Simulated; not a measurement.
# Ge: energy over two strains, part 2 of 3

Aim: map the energy of Ge (Ia-3, No. 206; 8 atoms in the cell) over two coordinates, and find its wells, ridges and stiffness.

DFT PBE, scalar-relativistic, plane waves, PAW.

**4. Variant: ecutwfc 200 eV, pseudopotentials.kind nc, folder left out**

File input.yaml:

```yaml
crystal:
  lattice:
    - [-3.5296103776, 3.5296103776, 3.5296103776]
    - [3.5296103776, -3.5296103776, 3.5296103776]
    - [3.5296103776, 3.5296103776, -3.5296103776]
  atoms:
    - { symbol: Ge, position: [0.5, 0.0, 0.7973159225] }
    - { symbol: Ge, position: [0.7973159225, 0.5, 0.0] }
    - { symbol: Ge, position: [0.0, 0.7973159225, 0.5] }
    - { symbol: Ge, position: [0.7026840775, 0.7026840775, 0.7026840775] }
    - { symbol: Ge, position: [0.5, 0.0, 0.2026840775] }
    - { symbol: Ge, position: [0.2026840775, 0.5, 0.0] }
    - { symbol: Ge, position: [0.0, 0.2026840775, 0.5] }
    - { symbol: Ge, position: [0.2973159225, 0.2973159225, 0.2973159225] }
basis:
  ecutwfc: "200 eV"
kpoints:
  mp_grid: { grid: [8, 8, 8] }
hamiltonian:
  xc: pbe
  pseudopotentials: { kind: nc }
scf:
  occupations: { method: gaussian, width: 0.1 }
output:
  forces: true
  eigenvalues: true
  stress: true
```

Run with:

```
$ dft run input.yaml --threads 4 --pin off --max-ram 8192MiB --backend cpu --events-out ev --progress --plain --runs-dir out
```

Standard output (excerpt; [...] marks lines left out):

```text
Warning: basis.ecutwfc = 200 eV is below the records' recommended 1061.244064 eV, and the density's cutoff is lower with it unless basis.ecutrho_ratio is high enough to keep the records' density cutoff: compare with a run at a higher cutoff
Warning: RAYON_NUM_THREADS=4 ignored (pool sized by the plan → 4); use --threads N
[...]
Pseudopotentials: kind: nc
Pseudopotential: Ge, nc, valence charge 14, recommended cutoff 1061.244064 eV (normal), Ge.nc.paw
Functional definition: PBE
[...]
Crystal: 8 atoms, lattice volume = 175.890 Å³
[...]
  atom   2  Ge    -0.25703424     0.25703424     0.25703424
  atom   3  Ge     0.25703424    -0.25703424     0.25703424
  atom   4  Ge    -0.25703424    -0.25703424    -0.25703424
  atom   5  Ge    -0.25703424    -0.25703424     0.25703424
  atom   6  Ge     0.25703424    -0.25703424    -0.25703424
  atom   7  Ge    -0.25703424     0.25703424    -0.25703424
  atom   8  Ge     0.25703424     0.25703424     0.25703424
[...]
--- Stress (GPa, compression-positive) ---
      -64.781904       0.000000      -0.000000
        0.000000     -64.781904      -0.000000
        0.000000       0.000000     -64.781904
  P = ⅓ Tr σ = -64.7819 GPa (-647.819 kbar)
--- Band table (eV; the first three rows and the last of 35) ---
[...]
```

It took 7.3 s on 4 threads of Arm Neoverse N1, shared host; peak memory 0.35 GiB.

| run | ending | energy change | pressure (GPa) | gap (eV) | force (eV/Å) | cycles | time |
| --- | --- | --- | --- | --- | --- | --- | --- |
| step 3 | converged | - | 0.0 | 0.00 | 0.00 | - | 61 s |
| variant | converged | not comparable | -64.8 | 0.00 | 0.45 | 15 | 7.3 s |

After a change of potentials the difference of the totals has no physical meaning; the pressure goes from 0.0 to -64.8 GPa and the largest force goes from 0.00 to 0.45 eV/Å. The cutoff changed too. The cutoff is under what these potentials recommend, as the log warns, so basis error is mixed in.

**5. Reference cell**

File input.yaml:

```yaml
crystal:
  lattice:
    - [-3.5296103776, 3.5296103776, 3.5296103776]
    - [3.5296103776, -3.5296103776, 3.5296103776]
    - [3.5296103776, 3.5296103776, -3.5296103776]
  atoms:
    - { symbol: Ge, position: [0.5, 0.0, 0.7973159225] }
    - { symbol: Ge, position: [0.7973159225, 0.5, 0.0] }
    - { symbol: Ge, position: [0.0, 0.7973159225, 0.5] }
    - { symbol: Ge, position: [0.7026840775, 0.7026840775, 0.7026840775] }
    - { symbol: Ge, position: [0.5, 0.0, 0.2026840775] }
    - { symbol: Ge, position: [0.2026840775, 0.5, 0.0] }
    - { symbol: Ge, position: [0.0, 0.2026840775, 0.5] }
    - { symbol: Ge, position: [0.2973159225, 0.2973159225, 0.2973159225] }
basis:
  ecutwfc: 420
kpoints:
  mp_grid: { grid: [8, 8, 8] }
hamiltonian:
  xc: pbe
  pseudopotentials: { kind: paw, paw: { folder: soft_1 } }
scf:
  occupations: { method: gaussian, width: 0.15 }
output:
  forces: true
  stress: true
  eigenvalues: true
```

Run with:

```
$ dft run input.yaml --threads 4 --pin off --max-ram 8192MiB --backend cpu --events-out ev --progress --plain --runs-dir out
```

Standard output (excerpt; [...] marks lines left out):

```text
Warning: RAYON_NUM_THREADS=4 ignored (pool sized by the plan → 4); use --threads N
[...]
Pseudopotentials: kind: paw
Pseudopotential: Ge, paw, valence charge 14, recommended cutoff 420 eV (normal), <dir>
Functional definition: PBE
[...]
Crystal: 8 atoms, lattice volume = 175.890 Å³
Basis set: ecut = 420 eV, 3463 PW (Γ), exchange–correlation on 90×90×90 points (8 copies of the dense FFT grid, shifted against one another)
[...]
  atom   5  Ge     0.00018031     0.00018031    -0.00018031
  atom   6  Ge    -0.00018031     0.00018031     0.00018031
  atom   7  Ge     0.00018031    -0.00018031     0.00018031
  atom   8  Ge    -0.00018031    -0.00018031    -0.00018031
[...]
--- Stress (GPa, compression-positive) ---
        0.001634       0.000000      -0.000000
        0.000000       0.001634       0.000000
       -0.000000       0.000000       0.001634
  P = ⅓ Tr σ = 0.0016 GPa (0.016 kbar)
--- Band table (eV; the first three rows and the last of 35) ---
[...]
```

Wall time 12 s (4 threads of Arm Neoverse N1, shared host); peak memory 0.76 GiB.

**6. Setting up the map**

The energy is mapped over two homogeneous strains (x along [1 0 0], y along [0 1 0], z along [0 0 1] of the conventional cell).

First coordinate, engineering shear strain xz: 7 values from −8.0 %. Second coordinate, engineering shear strain yz: 7 values from −8.0 %.

Nothing else is relaxed (fractional coordinates fixed). Energies count from the relaxed crystal. Points are written as (first, second).

Of the runs on the grid, 8 are shown in the steps below; the others differ only in the two coordinates.

**7. Point (−2.7 %, −2.7 %)**

Edit input.yaml of step 5 so:

```diff
@@ -2,5 +2,5 @@
   lattice:
-    - [-3.5296103776, 3.5296103776, 3.5296103776]
-    - [3.5296103776, -3.5296103776, 3.5296103776]
-    - [3.5296103776, 3.5296103776, -3.5296103776]
+    - [-3.5767306761, 3.4824900791, 3.5296103776]
+    - [3.4824900791, -3.5767306761, 3.5296103776]
+    - [3.5767306761, 3.5767306761, -3.6238509747]
   atoms:
```

Run with:

```
$ dft run input.yaml --threads 4 --pin off --max-ram 8192MiB --backend cpu --events-out ev --progress --plain --runs-dir out
```

Standard output (excerpt; [...] marks lines left out):

```text
Warning: RAYON_NUM_THREADS=4 ignored (pool sized by the plan → 4); use --threads N
[...]
Pseudopotentials: kind: paw
Pseudopotential: Ge, paw, valence charge 14, recommended cutoff 420 eV (normal), <dir>
Functional definition: PBE
[...]
Crystal: 8 atoms, lattice volume = 175.827 Å³
Basis set: ecut = 420 eV, 3453 PW (Γ), exchange–correlation on 90×90×90 points (8 copies of the dense FFT grid, shifted against one another)
[...]
  atom   5  Ge    -0.08465442    -0.21714530     0.18528196
  atom   6  Ge    -0.03484182     0.07790369    -0.11473647
  atom   7  Ge    -0.01860301     0.09836142     0.11283399
  atom   8  Ge    -0.13636883    -0.23196211    -0.20930037
[...]
--- Stress (GPa, compression-positive) ---
        0.082401       0.021686       1.613027
        0.021686       0.103238       1.612916
        1.613027       1.612916       0.166238
  P = ⅓ Tr σ = 0.1173 GPa (1.173 kbar)
--- Band table (eV; the first three rows and the last of 260) ---
[...]
```

It took 92 s on 4 threads of Arm Neoverse N1, shared host; peak memory 2 GiB.

Energy on the map's scale: 5.9 meV/atom.

**8. Variant: ecutwfc 18.4 Ry, accuracy high**

Edit input.yaml of step 7 so:

```diff
@@ -15,3 +15,3 @@
 basis:
-  ecutwfc: 420
+  ecutwfc: "18.4 Ry"
 kpoints:
@@ -25,3 +25,4 @@
   forces: true
+  eigenvalues: true
   stress: true
-  eigenvalues: true
+accuracy: high
```

Run with:

```
$ dft run input.yaml --threads 4 --pin off --max-ram 8192MiB --backend cpu --events-out ev --progress --plain --runs-dir out
```

Standard output (excerpt; [...] marks lines left out):

```text
Warning: basis.ecutwfc = 250.34475346308957 eV is below the records' recommended 420 eV, and the density's cutoff is lower with it unless basis.ecutrho_ratio is high enough to keep the records' density cutoff: compare with a run at a higher cutoff
Warning: RAYON_NUM_THREADS=4 ignored (pool sized by the plan → 4); use --threads N
[...]
Pseudopotentials: kind: paw
Pseudopotential: Ge, paw, valence charge 14, recommended cutoff 420 eV (normal), <dir>
Functional definition: PBE
[...]
Crystal: 8 atoms, lattice volume = 175.827 Å³
[...]
  atom   2  Ge     0.07276341    -0.10904318     0.10993121
  atom   3  Ge     0.00197788    -0.08504061    -0.15708841
  atom   4  Ge     0.17576962     0.28598897     0.25272404
  atom   5  Ge    -0.06445214    -0.22160792     0.17513631
  atom   6  Ge    -0.07276341     0.10904318    -0.10993121
  atom   7  Ge    -0.00197788     0.08504061     0.15708841
  atom   8  Ge    -0.17576962    -0.28598897    -0.25272404
[...]
--- Stress (GPa, compression-positive) ---
        0.184077       0.024630       1.732178
        0.024630       0.202131       1.731354
        1.732178       1.731354       0.291552
  P = ⅓ Tr σ = 0.2259 GPa (2.259 kbar)
--- Band table (eV; the first three rows and the last of 260) ---
[...]
```

Run time: 66 s. Hardware: 4 threads of Arm Neoverse N1, shared host; peak memory 1.2 GiB.

| run | ending | energy change | pressure (GPa) | gap (eV) | force (eV/Å) | cycles | time |
| --- | --- | --- | --- | --- | --- | --- | --- |
| step 7 | converged | 0 | 0.1 | 0.00 | 0.34 | 10 | 92 s |
| variant | converged | +522.2 meV/atom | 0.2 | 0.00 | 0.42 | 12 | 66 s |

Changing the cutoff and accuracy level moves the energy by +522.2 meV/atom, and the largest force goes from 0.34 to 0.42 eV/Å. The log warns that the cutoff is under what these potentials recommend, so the shift holds truncation error. The variant is not converged in its settings.

**9. The run at (−2.7 %, −8.0 %)**

Edit input.yaml of step 7 so:

```diff
@@ -2,5 +2,5 @@
   lattice:
-    - [-3.5767306761, 3.4824900791, 3.5296103776]
-    - [3.4824900791, -3.5767306761, 3.5296103776]
-    - [3.5767306761, 3.5767306761, -3.6238509747]
+    - [-3.5767306761, 3.3884259625, 3.435546261]
+    - [3.4824900791, -3.6707947927, 3.6236744942]
+    - [3.5767306761, 3.6707947927, -3.7179150912]
   atoms:
```

Run with:

```
$ dft run input.yaml --threads 4 --pin off --max-ram 8192MiB --backend cpu --events-out ev --progress --plain --runs-dir out
```

Standard output (excerpt; [...] marks lines left out):

```text
Warning: RAYON_NUM_THREADS=4 ignored (pool sized by the plan → 4); use --threads N
[...]
Pseudopotentials: kind: paw
Pseudopotential: Ge, paw, valence charge 14, recommended cutoff 420 eV (normal), <dir>
Functional definition: PBE
[...]
Crystal: 8 atoms, lattice volume = 175.577 Å³
Basis set: ecut = 420 eV, 3423 PW (Γ), exchange–correlation on 90×90×90 points (8 copies of the dense FFT grid, shifted against one another)
[...]
  atom   5  Ge    -0.17094521    -0.57118237     0.16090480
  atom   6  Ge    -0.19660381     0.32728478     0.04578351
  atom   7  Ge    -0.13549856     0.48307264     0.11218223
  atom   8  Ge    -0.33930921    -0.52083902    -0.39755789
[...]
--- Stress (GPa, compression-positive) ---
        0.173176       0.063650       1.573748
        0.063650       0.844511       4.818924
        1.573748       4.818924       0.730163
  P = ⅓ Tr σ = 0.5826 GPa (5.826 kbar)
--- Band table (eV; the first three rows and the last of 260) ---
[...]
```

It took 96 s on 4 threads of Arm Neoverse N1, shared host; peak memory 2 GiB.

That is 29.6 meV/atom from the zero.

**10. The same system, input altered**

Edit input.yaml of step 9 so:

```diff
@@ -17,3 +17,3 @@
 kpoints:
-  mp_grid: { grid: [8, 8, 8] }
+  mp_grid: { grid: [8, 7, 9] }
 hamiltonian:
@@ -23,5 +23,6 @@
   occupations: { method: gaussian, width: 0.15 }
+  max_iter: 60
 output:
   forces: true
+  eigenvalues: true
   stress: true
-  eigenvalues: true
```

Run with:

```
$ dft run input.yaml --threads 4 --pin off --max-ram 8192MiB --backend cpu --events-out ev --progress --plain --runs-dir out
```

Standard output (excerpt; [...] marks lines left out):

```text
Warning: RAYON_NUM_THREADS=4 ignored (pool sized by the plan → 4); use --threads N
[...]
Pseudopotentials: kind: paw
Pseudopotential: Ge, paw, valence charge 14, recommended cutoff 420 eV (normal), <dir>
Functional definition: PBE
[...]
Crystal: 8 atoms, lattice volume = 175.577 Å³
Basis set: ecut = 420 eV, 3423 PW (Γ), exchange–correlation on 90×90×90 points (8 copies of the dense FFT grid, shifted against one another)
[...]
  atom   5  Ge    -0.17626038    -0.57283667     0.16501933
  atom   6  Ge    -0.19631927     0.32765757     0.04437636
  atom   7  Ge    -0.13437165     0.48498551     0.10844212
  atom   8  Ge    -0.33899348    -0.52032297    -0.39564607
[...]
--- Stress (GPa, compression-positive) ---
        0.171809       0.062989       1.561824
        0.062989       0.854705       4.798256
        1.561824       4.798256       0.732642
  P = ⅓ Tr σ = 0.5864 GPa (5.864 kbar)
--- Band table (eV; the first three rows and the last of 253) ---
[...]
```

It took 99 s on 4 threads of Arm Neoverse N1, shared host; peak memory 2 GiB.

**11. Checking the result**

The program finished normally. Convergence says nothing about whether the input makes sense.

In the input, kpoints.mp_grid.grid is [8, 7, 9]. What could go wrong: uneven k-mesh. No harm here: the energy lies within 1 meV an atom of the sound run's.

To undo it: set kpoints.mp_grid.grid to [8, 8, 8].

| run | ending | energy change | pressure (GPa) | gap (eV) | force (eV/Å) | cycles | time |
| --- | --- | --- | --- | --- | --- | --- | --- |
| step 9 | converged | 0 | 0.6 | 0.00 | 0.74 | 10 | 96 s |
| altered | converged | 0.0 meV/atom | 0.6 | 0.00 | 0.74 | 10 | 99 s |

Changing the k-point mesh hardly moves the energy: 0.0 meV/atom.

**12. Grid point (−8.0 %, −8.0 %)**

Edit input.yaml of step 9 so:

```diff
@@ -2,5 +2,5 @@
   lattice:
-    - [-3.5767306761, 3.3884259625, 3.435546261]
-    - [3.4824900791, -3.6707947927, 3.6236744942]
-    - [3.5767306761, 3.6707947927, -3.7179150912]
+    - [-3.6707947927, 3.3884259625, 3.5296103776]
+    - [3.3884259625, -3.6707947927, 3.5296103776]
+    - [3.6707947927, 3.6707947927, -3.8119792078]
   atoms:
```

Run with:

```
$ dft run input.yaml --threads 4 --pin off --max-ram 8192MiB --backend cpu --events-out ev --progress --plain --runs-dir out
```

Standard output (excerpt; [...] marks lines left out):

```text
[...]
SCF converged after 10 iterations
Free energy (F): -34358.388135 eV
[...]
E sigma→0 (E₀):  -34358.378364 eV
Entropy (-TS):   -0.019542 eV (-2.443 meV/atom)
Fermi energy:    8.761720 eV
[...]
--- Forces (eV/Å), atoms counted from 1 ---
  atom   1  Ge     0.12316737     0.63605900    -0.49575552
  atom   2  Ge     0.15943503    -0.18765205     0.36157763
  atom   3  Ge     0.02247450    -0.36319672    -0.33787155
[...]
  atom   5  Ge    -0.12316737    -0.63605900     0.49575552
  atom   6  Ge    -0.15943503     0.18765205    -0.36157763
  atom   7  Ge    -0.02247450     0.36319672     0.33787155
  atom   8  Ge    -0.58527640    -0.77903642    -0.70964016
[...]
--- Stress (GPa, compression-positive) ---
        0.725692       0.185338       4.722065
        0.185338       0.915503       4.716530
        4.722065       4.716530       1.489331
  P = ⅓ Tr σ = 1.0435 GPa (10.435 kbar)
--- Band table (eV; the first three rows and the last of 260) ---
[...]
```

It took 97 s on 4 threads of Arm Neoverse N1, shared host; peak memory 2 GiB.

On the map this point reads 52.8 meV/atom.

**13. Point (−8.0 %, 0.0 %)**

Edit input.yaml of step 12 so:

```diff
@@ -2,5 +2,5 @@
   lattice:
-    - [-3.6707947927, 3.3884259625, 3.5296103776]
-    - [3.3884259625, -3.6707947927, 3.5296103776]
-    - [3.6707947927, 3.6707947927, -3.8119792078]
+    - [-3.6707947927, 3.5296103776, 3.6707947927]
+    - [3.3884259625, -3.5296103776, 3.3884259625]
+    - [3.6707947927, 3.5296103776, -3.6707947927]
   atoms:
```

Run with:

```
$ dft run input.yaml --threads 4 --pin off --max-ram 8192MiB --backend cpu --events-out ev --progress --plain --runs-dir out
```

Standard output (excerpt; [...] marks lines left out):

```text
Warning: RAYON_NUM_THREADS=4 ignored (pool sized by the plan → 4); use --threads N
[...]
Pseudopotentials: kind: paw
Pseudopotential: Ge, paw, valence charge 14, recommended cutoff 420 eV (normal), <dir>
Functional definition: PBE
[...]
Crystal: 8 atoms, lattice volume = 175.608 Å³
Basis set: ecut = 420 eV, 3427 PW (Γ), exchange–correlation on 90×80×90 points (8 copies of the dense FFT grid, shifted against one another)
[...]
  atom   5  Ge    -0.01733585    -0.16348242     0.53021688
  atom   6  Ge     0.01733585    -0.16348242    -0.53021688
  atom   7  Ge     0.22775291    -0.25406068     0.41626054
  atom   8  Ge    -0.22775291    -0.25406068    -0.41626054
[...]
--- Stress (GPa, compression-positive) ---
        0.632643      -0.000000       4.833460
       -0.000000       0.104570       0.000000
        4.833460       0.000000       0.839959
  P = ⅓ Tr σ = 0.5257 GPa (5.257 kbar)
--- Band table (eV; the first three rows and the last of 150) ---
[...]
```

It took 56 s on 4 threads of Arm Neoverse N1, shared host; peak memory 1.4 GiB.

Energy on the map's scale: 26.7 meV/atom.

**14. Variant: symmetry.detect false, xc_grid 4, ecutwfc left out**

Edit input.yaml of step 13 so:

```diff
@@ -14,4 +14,5 @@
     - { symbol: Ge, position: [0.2973159225, 0.2973159225, 0.2973159225] }
+  symmetry: { detect: false }
 basis:
-  ecutwfc: 420
+  xc_grid: 4
 kpoints:
@@ -25,3 +26,3 @@
   forces: true
+  eigenvalues: true
   stress: true
-  eigenvalues: true
```

Run with:

```
$ dft run input.yaml --threads 4 --pin off --max-ram 8192MiB --backend cpu --events-out ev --progress --plain --runs-dir out
```

Standard output (excerpt; [...] marks lines left out):

```text
Warning: RAYON_NUM_THREADS=4 ignored (pool sized by the plan → 4); use --threads N
[...]
Pseudopotentials: kind: paw
Pseudopotential: Ge, paw, valence charge 14, recommended cutoff 420 eV (normal), <dir>
Functional definition: PBE
[...]
Crystal: 8 atoms, lattice volume = 175.608 Å³
Basis set: ecut = 420 eV, 3427 PW (Γ), exchange–correlation on 180×160×180 points (64 copies of the dense FFT grid, shifted against one another)
[...]
  atom   5  Ge    -0.01733581    -0.16348244     0.53021693
  atom   6  Ge     0.01733579    -0.16348243    -0.53021692
  atom   7  Ge     0.22775298    -0.25406073     0.41626059
  atom   8  Ge    -0.22775294    -0.25406072    -0.41626059
[...]
--- Stress (GPa, compression-positive) ---
        0.632643       0.000000       4.833460
        0.000000       0.104570      -0.000000
        4.833460      -0.000000       0.839959
  P = ⅓ Tr σ = 0.5257 GPa (5.257 kbar)
--- Band table (eV; the first three rows and the last of 260) ---
[...]
```

It took 2.4 min on 4 threads of Arm Neoverse N1, shared host; peak memory 2.2 GiB.

| run | ending | energy change | pressure (GPa) | gap (eV) | force (eV/Å) | cycles | time |
| --- | --- | --- | --- | --- | --- | --- | --- |
| step 13 | converged | 0 | 0.5 | 0.00 | 0.56 | 10 | 56 s |
| variant | converged | 0.0 meV/atom | 0.5 | 0.00 | 0.56 | 10 | 2.4 min |

Changing the use of symmetry and numerical grids hardly moves the energy: 0.0 meV/atom. Cost: 2.4 min against 56 s.

[end of part 2 of 3]
